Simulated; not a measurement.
# TlRh4: a trial structure relaxed, part 3 of 4

The task: take a trial cell of TlRh4 to zero force and stress.

DFT PBE, scalar-relativistic, plane waves, PAW.

### 4 Spin check on a coarse mesh

input.yaml reads:

```yaml
crystal:
  lattice:
    - [-2.9606320353, 2.9606320353, 2.9606320353]
    - [2.9606320353, -2.9606320353, 2.9606320353]
    - [2.9606320353, 2.9606320353, -2.9606320353]
  atoms:
    - { symbol: Tl, position: [0.0, 0.0, 0.0] }
    - { symbol: Rh, position: [0.0, 0.5, 0.0], spin: 1.0 }
    - { symbol: Rh, position: [0.5, 0.5, 0.5], spin: 1.0 }
    - { symbol: Rh, position: [0.0, 0.0, 0.5], spin: 1.0 }
    - { symbol: Rh, position: [0.5, 0.0, 0.0], spin: 1.0 }
basis:
  ecutwfc: 420
kpoints:
  mp_grid: { grid: [4, 4, 4] }
hamiltonian:
  xc: pbe
scf:
  occupations: { method: gaussian, width: 0.1 }
  lower_state_search: "off"
output:
  forces: true
  stress: true
  eigenvalues: true
  populations: true
magnetization:
  spin_polarized: true
```

Run with:

```bash
$ dft run input.yaml --threads 1 --pin off --max-ram 2560MiB --backend cpu --events-out ev --progress --plain --runs-dir out
```

Standard output, shortened:

```text
[...]
SCF converged after 20 iterations
Magnetization: 1.8876 μB (41.4438 up, 39.5562 down)
Absolute magnetization: 1.9686 μB (∫|ρ↑−ρ↓|, with the PAW one-centre terms)
Spin contamination: 0.0108 ħ² per cell (⟨S²⟩ above its minimum at these occupations)
[...]
       -0.000000       0.344518      -0.000000
       -0.000000       0.000000       0.344518
  P = ⅓ Tr σ = 0.3445 GPa (3.445 kbar)
--- Band table (eV; the first three rows and the last of 16) ---
[...]
--- Löwdin populations: 5 sites ---
  site symbol       q [e]    m [muB]
     0     Tl     13.4106    -0.0203
     1     Rh     16.8317     0.4796
     2     Rh     16.8317     0.4796
     3     Rh     16.8317     0.4796
     4     Rh     16.8317     0.4796
  spilling = 0.003240 (of n_electrons = 81.000000)
```

Wall time 7.9 s (1 thread of Intel Xeon Platinum 8488C (Sapphire Rapids), shared host); peak memory 0.45 GiB.

Per atom:

```tsv
atom	moment in the atom's sphere (μB)	Löwdin electrons
Tl1	0.00	13.41
Rh2	0.45	16.83
Rh3	0.45	16.83
Rh4	0.45	16.83
Rh5	0.45	16.83
```

The Löwdin counts miss 0.26 of the 81 electrons, which the atomic orbitals do not span, so they are no charges.

The same cell is solved with trial moments on Rh. The largest site moment that stays is 0.45 μB and the cell's total 1.89 μB. The workflow keeps spin only above 0.25 μB on a site, so spin is kept from here on.

### 5 Full relaxation

The end of the coarse run is made exact in the group found at a tolerance of 0.06 Å and reduced to its primitive cell.

input.yaml reads:

```yaml
crystal:
  lattice:
    - [-2.9606320353, 2.9606320353, 2.9606320353]
    - [2.9606320353, -2.9606320353, 2.9606320353]
    - [2.9606320353, 2.9606320353, -2.9606320353]
  atoms:
    - { symbol: Tl, position: [0.0, 0.0, 0.0] }
    - { symbol: Rh, position: [0.0, 0.5, 0.0], spin: 0.49 }
    - { symbol: Rh, position: [0.5, 0.5, 0.5], spin: 0.49 }
    - { symbol: Rh, position: [0.0, 0.0, 0.5], spin: 0.49 }
    - { symbol: Rh, position: [0.5, 0.0, 0.0], spin: 0.49 }
basis:
  ecutwfc: 420
kpoints:
  mp_grid: { grid: [10, 10, 10] }
hamiltonian:
  xc: pbe
scf:
  occupations: { method: gaussian, width: 0.1 }
output:
  forces: true
  stress: true
  eigenvalues: true
  populations: true
  write_density: true
  write_potential: true
  elf: true
  volumetric_format: npy
magnetization:
  spin_polarized: true
relax:
  adjacent_minimum: "off"
  f_tol: 0.01
  max_steps: 80
  cell: { stress_tol: 0.05 }
```

Run with:

```bash
$ dft run input.yaml --threads 1 --pin off --max-ram 2560MiB --backend cpu --events-out ev --progress --plain --runs-dir out
```

Standard output:

```text
Warning: RAYON_NUM_THREADS=1 ignored (pool sized by the plan → 1); use --threads N
Engine: dft, x86_64-unknown-linux-gnu
Pseudopotentials: kind: paw
Pseudopotential: Tl, paw, valence charge 13, recommended cutoff 420 eV (normal), Tl.paw
Pseudopotential: Rh, paw, valence charge 17, recommended cutoff 420 eV (normal), Rh.paw
Functional definition: PBE
  parameter kappa = 0.804
  parameter beta = 0.06672455060314922
  exchange = pbe_x(kappa = kappa, mu = beta*pi^2/3)
  correlation = pbe_c(beta = beta)
Crystal: 5 atoms, lattice volume = 103.804 Å³
Basis set: ecut = 420 eV, 1985 PW (Γ), exchange–correlation on 72×72×72 points (8 copies of the dense FFT grid, shifted against one another)
Bands: 50, of which v1, the nominal top of the filled ones, is band 41 counted from 1 (40 counted from 0)
Symmetry: 48 space group operations
Space group: Im-3m (ITA 229), of the structure as read, at distance tolerance 4.7e-5 Å
Magnetic group: BNS 229.140 (UNI 1642), of the structure as read, at distance tolerance 4.7e-5 Å
k-points: 47 of 1000
Non-local potential: Tl, projectors of the file, l = 0: 2, l = 1: 2, l = 2: 2, l = 3: 1
Non-local potential: Rh, projectors of the file, l = 0: 3, l = 1: 2, l = 2: 2, l = 3: 1
PAW form: soft (Blöchl's): semilocal exchange-correlation on the pseudo side does not see the compensation charge
PAW one-centre angular grid: Tl, 590 points (default); XC on 64 Gauss nodes
PAW one-centre angular grid: Rh, 590 points (default); XC on 64 Gauss nodes
Initial density: superposition of atomic densities (chi_scale 0.1, normalization cell, long waves kept (reshape's long-wave potential 0.00 eV rms))
Starting moments: Σ|m| = 1.96 μB on 4 of 5 sites
Initial wavefunctions: pseudopotential atomic-orbital guess
Functional: x = pbe(κ = 0.804, μ = 0.2195149727645171), c = pbe(β = 0.06672455060314922)
SCF iter   1: F=—  HF=-37051.419673 eV  |F-HF|=—  |Δ(HF+E_count)|=         —  Δρ=4.18e-2 (↑4.18e-2 ↓4.16e-2)  dr2=8.42e0  dr2_m=4.68e-2  M=1.823 μB ∫|m|=1.833 μB  β_m=0.30  ethr=3.10e-3  ⟨swp⟩=5.9  Hψ=16030  notcnv=0  defer=12
Mixer restart at iter 1: flushing history
preconditioner: auto → Kerker (q_TF=auto, 2.618 Å⁻¹)  [metal: Δε(μ)=0.001 eV  Ē_g=7.893 eV  σ=0.100 eV  W_gap=0.01  n_scr=42 (ndim 8)  ℏωp=25.5 eV  f_vac=0.009  D(μ)=11.54/eV (n_scr^D=140)]
spin=Collinear: Kerker preconditioning applied to the charge; magnetization (m = ρ↑ − ρ↓) channel mixes plain (no charge-response kernel on spin).
SCF iter   2: F=—  HF=-37049.522094 eV  |F-HF|=—  |Δ(HF+E_count)|=    1.90e0  Δρ=2.40e-2 (↑2.35e-2 ↓2.40e-2)  dr2=2.80e0  dr2_m=3.05e-2  M=1.849 μB ∫|m|=1.864 μB  β_m=0.47  ethr=3.10e-3  ⟨swp⟩=2.1  Hψ=7600  notcnv=0  defer=187
SCF iter   3: F=—  HF=-37048.768322 eV  |F-HF|=—  |Δ(HF+E_count)|=   7.54e-1  Δρ=8.21e-3 (↑8.21e-3 ↓5.99e-3)  dr2=1.47e-1  dr2_m=7.54e-3  M=1.898 μB ∫|m|=1.925 μB  β_m=0.74  ethr=3.10e-3  ⟨swp⟩=2.0  Hψ=7147  notcnv=0  defer=189
SCF iter   4: F=—  HF=-37048.898336 eV  |F-HF|=—  |Δ(HF+E_count)|=         —  Δρ=1.37e-2 (↑1.29e-2 ↓1.37e-2)  dr2=1.03e-2  dr2_m=1.64e-1  M=2.979 μB ∫|m|=3.031 μB  β_m=1.00  ethr=1.81e-4  ⟨swp⟩=2.0  Hψ=9118  notcnv=0  defer=209
Mixer restart at iter 4: flushing history
SCF iter   5: F=—  HF=-37048.831468 eV  |F-HF|=—  |Δ(HF+E_count)|=   6.69e-2  Δρ=2.08e-3 (↑1.06e-3 ↓2.08e-3)  dr2=3.99e-3  dr2_m=1.82e-3  M=2.842 μB ∫|m|=2.910 μB  β_m=0.74  ethr=6.17e-5  ⟨swp⟩=2.0  Hψ=5844  notcnv=0  defer=209
SCF iter   6: F=—  HF=-37048.831276 eV  |F-HF|=—  |Δ(HF+E_count)|=   1.93e-4  Δρ=8.09e-4 (↑7.46e-4 ↓8.09e-4)  dr2=8.72e-4  dr2_m=4.25e-4  M=2.816 μB ∫|m|=2.886 μB  β_m=0.87  ethr=4.93e-6  ⟨swp⟩=2.0  Hψ=6254  notcnv=0  defer=209
SCF iter   7: F=—  HF=-37048.831174 eV  |F-HF|=—  |Δ(HF+E_count)|=   1.01e-4  Δρ=3.45e-4 (↑1.59e-4 ↓3.45e-4)  dr2=2.56e-4  dr2_m=3.53e-5  M=2.795 μB ∫|m|=2.865 μB  β_m=0.91  ethr=1.08e-6  ⟨swp⟩=1.1  Hψ=4713  notcnv=0  defer=209
SCF iter   8: F=—  HF=-37048.831138 eV  |F-HF|=—  |Δ(HF+E_count)|=   3.66e-5  Δρ=6.20e-5 (↑6.09e-5 ↓6.20e-5)  dr2=2.13e-5  dr2_m=6.22e-7  M=2.786 μB ∫|m|=2.855 μB  β_m=0.96  ethr=3.16e-7  ⟨swp⟩=2.0  Hψ=6186  notcnv=0  defer=209
SCF iter   9: F=—  HF=-37048.831149 eV  |F-HF|=—  |Δ(HF+E_count)|=   1.16e-5  Δρ=2.27e-5 (↑2.27e-5 ↓1.85e-5)  dr2=3.76e-7  dr2_m=2.93e-7  M=2.785 μB ∫|m|=2.854 μB  β_m=0.98  ethr=2.62e-8  ⟨swp⟩=2.1  Hψ=6639  notcnv=0  defer=209
SCF iter  10: F=—  HF=-37048.831150 eV  |F-HF|=—  |Δ(HF+E_count)|=   5.21e-7  Δρ=4.98e-6 (↑4.38e-6 ↓4.98e-6)  dr2=5.83e-8  dr2_m=4.74e-9  M=2.785 μB ∫|m|=2.855 μB  β_m=0.99  ethr=4.65e-10  ⟨swp⟩=2.1  Hψ=6767  notcnv=0  defer=209
SCF iter  11: F=—  HF=-37048.831150 eV  |F-HF|=—  |Δ(HF+E_count)|=   6.13e-8  Δρ=1.59e-6 (↑1.47e-6 ↓1.59e-6)  dr2=5.44e-9  dr2_m=1.10e-9  M=2.785 μB ∫|m|=2.855 μB  β_m=0.99  ethr=7.20e-11  ⟨swp⟩=2.0  Hψ=6471  notcnv=0  defer=209
SCF iter  12: F=-37048.831150 eV  HF=-37048.831150 eV  |F-HF|=8.00e-11  |Δ(HF+E_count)|=   6.50e-9  Δρ=3.47e-7 (↑3.47e-7 ↓3.13e-7)  dr2=3.77e-10  dr2_m=6.06e-12  M=2.785 μB ∫|m|=2.855 μB  ethr=6.72e-12  ⟨swp⟩=11.0  Hψ=26009  notcnv=0
SCF 1 converged in 12 iterations: F = -37048.831150 eV  dr2 = 3.77e-10
relax step   1: F+E_penalty+E_count = -37048.83114977 eV  Δ(F+E_penalty+E_count) = +0.000e0 eV  max|allowed force component| = 3.345e-29 eV/Å  Δτ_max = 0.0000 Å  P = +0.812 GPa  Ω = 103.804 Å³  (12 SCF iters, dr2 threshold 1.00e-7 eV, accepted)
[... 16 lines left out ...]
relax step   2: F+E_penalty+E_count = -37048.83132520 eV  Δ(F+E_penalty+E_count) = -1.754e-4 eV  max|allowed force component| = 3.236e-29 eV/Å  Δτ_max = 0.0000 Å  P = -0.596 GPa  Ω = 105.225 Å³  energy of the carried Pulay correction = -6.994e-4 eV  (7 SCF iters, dr2 threshold 5.00e-7 eV, accepted)
[... 11 lines left out ...]
relax step   3: F+E_penalty+E_count = -37048.83277399 eV  Δ(F+E_penalty+E_count) = -1.449e-3 eV  max|allowed force component| = 3.831e-29 eV/Å  Δτ_max = 0.0000 Å  P = -0.009 GPa  Ω = 104.619 Å³  energy of the carried Pulay correction = -4.022e-4 eV  (6 SCF iters, dr2 threshold 5.00e-7 eV, accepted)
[... 12 lines left out ...]
relax step   4: F+E_penalty+E_count = -37048.83315824 eV  Δ(F+E_penalty+E_count) = -3.842e-4 eV  max|allowed force component| = 4.291e-29 eV/Å  Δτ_max = 0.0000 Å  P = -0.011 GPa  Ω = 104.619 Å³  stress off target by 1.14e-2 GPa  SCF on the basis re-selected at this cell (its energy is not comparable with the rows above)  (7 SCF iters)
basis re-selected at this cell: Δ(F+E_penalty+E_count) = -3.842e-4 eV, ΔP = -0.002 GPa vs the last step (what re-selecting the basis moved, of the pressure what is left beyond the Pulay correction that the steps carried, after the strain that the cell walked since its last selection, with what the two solves' SCF thresholds leave and, on support functions, any second-order correction that the steps lacked; it is no measure of the basis error at this ecutwfc). This SCF's stress stands 1.14e-2 GPa from its target on what of the cell is left free (relax.cell.stress_tol is 5.00e-2 GPa) and its largest allowed force component is 4.29e-29 eV/Å (relax.f_tol is 1.00e-2 eV/Å): within both
SCF converged after 7 iterations
Magnetization: 2.8365 μB (41.9182 up, 39.0818 down)
Absolute magnetization: 2.9085 μB (∫|ρ↑−ρ↓|, with the PAW one-centre terms)
Spin contamination: 0.0155 ħ² per cell (⟨S²⟩ above its minimum at these occupations)
Per-site moments (μB) at R_I (Å): [(0.010146313897646054, 1.0604034362330856), (0.6572138200440706, 1.0604034362330856), (0.6572138200440703, 1.0604034362330856), (0.6572138200440711, 1.0604034362330856), (0.6572138200440708, 1.0604034362330856)]
Free energy (F): -37048.833158 eV
Harris-Foulkes:  -37048.833158 eV  (|F-HF|=0.00e0)
Internal energy: -37048.778609 eV  (E = F + TS)
E sigma→0 (E₀):  -37048.805884 eV
Entropy (-TS):   -0.054549 eV (-10.910 meV/atom)
Fermi energy:    12.868203 eV
--- Per-component energies (eV) ---
  E_band       = -857.127132
  E_kinetic    = 2629.982648
  E_local      = -9855.417445  (includes V_loc(G=0)·N_el)
  E_nonlocal   = 1753.597136
  E_hartree    = 3617.286524
  E_xc         = -1109.478008
  E_vxc        = -1244.557056  (∫ρ·V_xc dr)
  E_paw        = -24523.618894  (= ΣΔE_a)
  E_vpaw       = -1375.308714  (= ΣTr[D̂ρ^β])
  E_aug_tail   = 0.003586  (compensation charges beyond the density's cutoff)
  E_ewald      = -9561.134157
  E_smearing   = -0.054549  (= −TS)
  E_closure    = 0.000000  (closes the sum)
  Σ components = -37048.833158   (vs F -37048.833158, Δ=0.00e0)
--- Forces (eV/Å), atoms counted from 1 ---
  atom   1  Tl    -0.00000000     0.00000000     0.00000000
  atom   2  Rh     0.00000000    -0.00000000    -0.00000000
  atom   3  Rh     0.00000000     0.00000000    -0.00000000
  atom   4  Rh     0.00000000    -0.00000000    -0.00000000
  atom   5  Rh     0.00000000    -0.00000000    -0.00000000
  max |Σ_I F_I| component: 1.69e-28 eV/Å
--- Stress (GPa, compression-positive) ---
       -0.011413      -0.000000       0.000000
       -0.000000      -0.011413      -0.000000
       -0.000000      -0.000000      -0.011413
  P = ⅓ Tr σ = -0.0114 GPa (-0.114 kbar)
--- Band table (eV; the first three rows and the last of 94) ---
  k-point 0 ↑: bands = ["-64.9421", "-64.9218", "-64.9218", "-64.9218", "-32.9788", "-32.9788", "-32.9788", "-32.8891", "-32.8891", "-32.8891", "-32.8479", "-32.7864", "-32.7864", "-32.7864", "-32.7447", "-32.7447", "1.1182", "1.1182", "1.1182", "1.5199", "1.5199", "3.9774", "9.2826", "9.9928", "9.9928", "10.1075", "10.1075", "10.6712", "10.6712", "10.6712", "11.9391", "11.9391", "11.9391", "12.2150", "12.2150", "12.2150", "12.7450", "12.7450", "12.7450", "13.5280", "13.5280", "13.5280", "13.9112", "13.9112", "13.9112", "17.1769", "17.1769", "17.1769", "18.9500", "20.4162"]
[... 3 lines left out ...]
--- Relaxed structure (3 steps of the walk, 3 accepted, 1 SCFs on fresh bases) ---
  F+E_penalty+E_count = -37048.83315824 eV   max|allowed force component| = 4.291e-29 eV/Å   (the final SCF, on the basis selected at the relaxed cell)
  cell:  # Å, volume = 104.6188 Å³
    - [-2.968359802951642, 2.968359802951642, 2.968359802951642]
    - [2.968359802951642, -2.968359802951642, 2.968359802951642]
    - [2.968359802951642, 2.968359802951642, -2.968359802951642]
  atoms:
    - { symbol: Tl, position: [-3.52361266368199e-36, -2.0057487470216233e-35, -2.1548246674082955e-35] }
    - { symbol: Rh, position: [0.0, 0.5, 0.0] }
    - { symbol: Rh, position: [0.5, 0.5, 0.5] }
    - { symbol: Rh, position: [0.0, 0.0, 0.5] }
    - { symbol: Rh, position: [0.5, 0.0, 0.0] }
--- Löwdin populations: 5 sites ---
  site symbol       q [e]    m [muB]
     0     Tl     13.4070     0.0113
     1     Rh     16.8345     0.7094
     2     Rh     16.8345     0.7094
     3     Rh     16.8345     0.7094
     4     Rh     16.8345     0.7094
  spilling = 0.003145 (of n_electrons = 81.000000)
```

Wall time 89 s (1 thread of Intel Xeon Platinum 8488C (Sapphire Rapids), shared host); peak memory 0.68 GiB.

The steps of the relaxation:

```
step  E - E(step 1) (eV/cell)  largest force component (eV/Å)  pressure (GPa)  volume (Å³)
   1                   0.0000                          0.0000            0.81       103.80
   2                  -0.0002                          0.0000           -0.60       105.22
   3                  -0.0016                          0.0000           -0.01       104.62
   4                  -0.0020                          0.0000           -0.01       104.62
```

Step 1 is the start. Step 4 repeats the geometry before it on a plane-wave basis chosen anew for that cell, so its energy need not be comparable with the rows above.

Lengths and angles in the start's conventional setting:

|  | before | after | change |
| --- | --- | --- | --- |
| a (Å) | 5.921 | 5.937 | +0.3 % |
| b (Å) | 5.921 | 5.937 | +0.3 % |
| c (Å) | 5.921 | 5.937 | +0.3 % |
| volume (Å³/atom) | 20.76 | 20.92 | +0.8 % |
| shortest distance (Å) | 2.564 | 2.571 | +0.3 % |
| space group (0.01 Å) | Im-3m | Im-3m | same |

Forces and stress were held to the start's 48 operations: a distortion of lower symmetry was not tested.

Site by site:

```tsv
atom	moment in the atom's sphere (μB)	Löwdin electrons
Tl1	0.01	13.41
Rh2	0.66	16.83
Rh3	0.66	16.83
Rh4	0.66	16.83
Rh5	0.66	16.83
```

The Löwdin counts miss 0.25 of the 81 electrons, which the atomic orbitals do not span, so they are no charges.

The maps below are laid out on this run's own conventional cell (a, b, c = 5.937, 5.937, 5.937 Å).

Density in a lattice plane of the grid's cell (edges 5.94 and 5.94 Å, at 0.250 of the third edge), which holds Rh.

Ten even steps from '0' (0.06 e/Å³) to '9' (13.87 e/Å³):
```
000000000000000000000000
000000000000000000000000
000012321000000012321000
000136763100000136763100
000148984100000148984100
000136763100000136763100
000012321000000012321000
000000000000000000000000
000000000000000000000000
000000000000000000000000
000000000000000000000000
000000000000000000000000
000012321000000012321000
000136763100000136763100
000148984100000148984100
000136763100000136763100
000012321000000012321000
000000000000000000000000
000000000000000000000000
000000000000000000000000
```
Columns run along the first of these edges and rows up along the second, over one cell in 24 and 20 even steps from the bottom left corner. Atoms in the plane (fractional): Rh at (0.75, 0.75), Rh at (0.25, 0.25), Rh at (0.25, 0.75), Rh at (0.75, 0.25).

ELF in the same plane.

Ten even steps from ' ' (0.12) to '@' (0.78):
```
....................          ..................
........::------::..          ..::------::......
......--++######++--..........--++######++--....
....::++%%@@@@@@%%++::......::++%%@@@@@@%%++::..
....::++%%@@@@@@%%++::......::++%%@@@@@@%%++::..
....::++%%@@@@@@%%++::......::++%%@@@@@@%%++::..
......--++######++--..........--++######++--....
      ..::------::..............::------::..    
      ......................................    
      ......................................    
      ......................................    
      ..::------::..............::------::..    
......--++######++--..........--++######++--....
....::++%%@@@@@@%%++::......::++%%@@@@@@%%++::..
....::++%%@@@@@@%%++::......::++%%@@@@@@%%++::..
....::++%%@@@@@@%%++::......::++%%@@@@@@%%++::..
......--++######++--..........--++######++--....
........::------::..          ..::------::......
....................          ..................
....................          ..................
```
Columns run along the first of these edges and rows up along the second, over one cell in 24 and 20 even steps from the bottom left corner. Atoms in the plane (fractional): Rh at (0.75, 0.75), Rh at (0.25, 0.25), Rh at (0.25, 0.75), Rh at (0.75, 0.25).

Both are smooth fields of the valence electrons: close to the nuclei they are not physical.

Spin density (up less down) in a lattice plane of the grid's cell (edges 5.94 and 5.94 Å, at 0.250 of the third edge), which holds Rh.

Ten even steps from '0' (0.00 e/Å³) to '9' (0.46 e/Å³):
```
000000000000000000000000
000000000000000000000000
000123233100000133232100
000146795200000259664100
000137973100000137973100
000259764100000146695200
000133232100000123233100
000000000000000000000000
000000000000000000000000
000000000000000000000000
000000000000000000000000
000000000000000000000000
000133232100000122233100
000259754100000146695200
000137973100000137973100
000145795200000259664100
000123233100000133222100
000000000000000000000000
000000000000000000000000
000000000000000000000000
```
Columns run along the first of these edges and rows up along the second, over one cell in 24 and 20 even steps from the bottom left corner. Atoms in the plane (fractional): Rh at (0.75, 0.75), Rh at (0.25, 0.25), Rh at (0.25, 0.75), Rh at (0.75, 0.25).

(Part 3 of 4 ends here.)
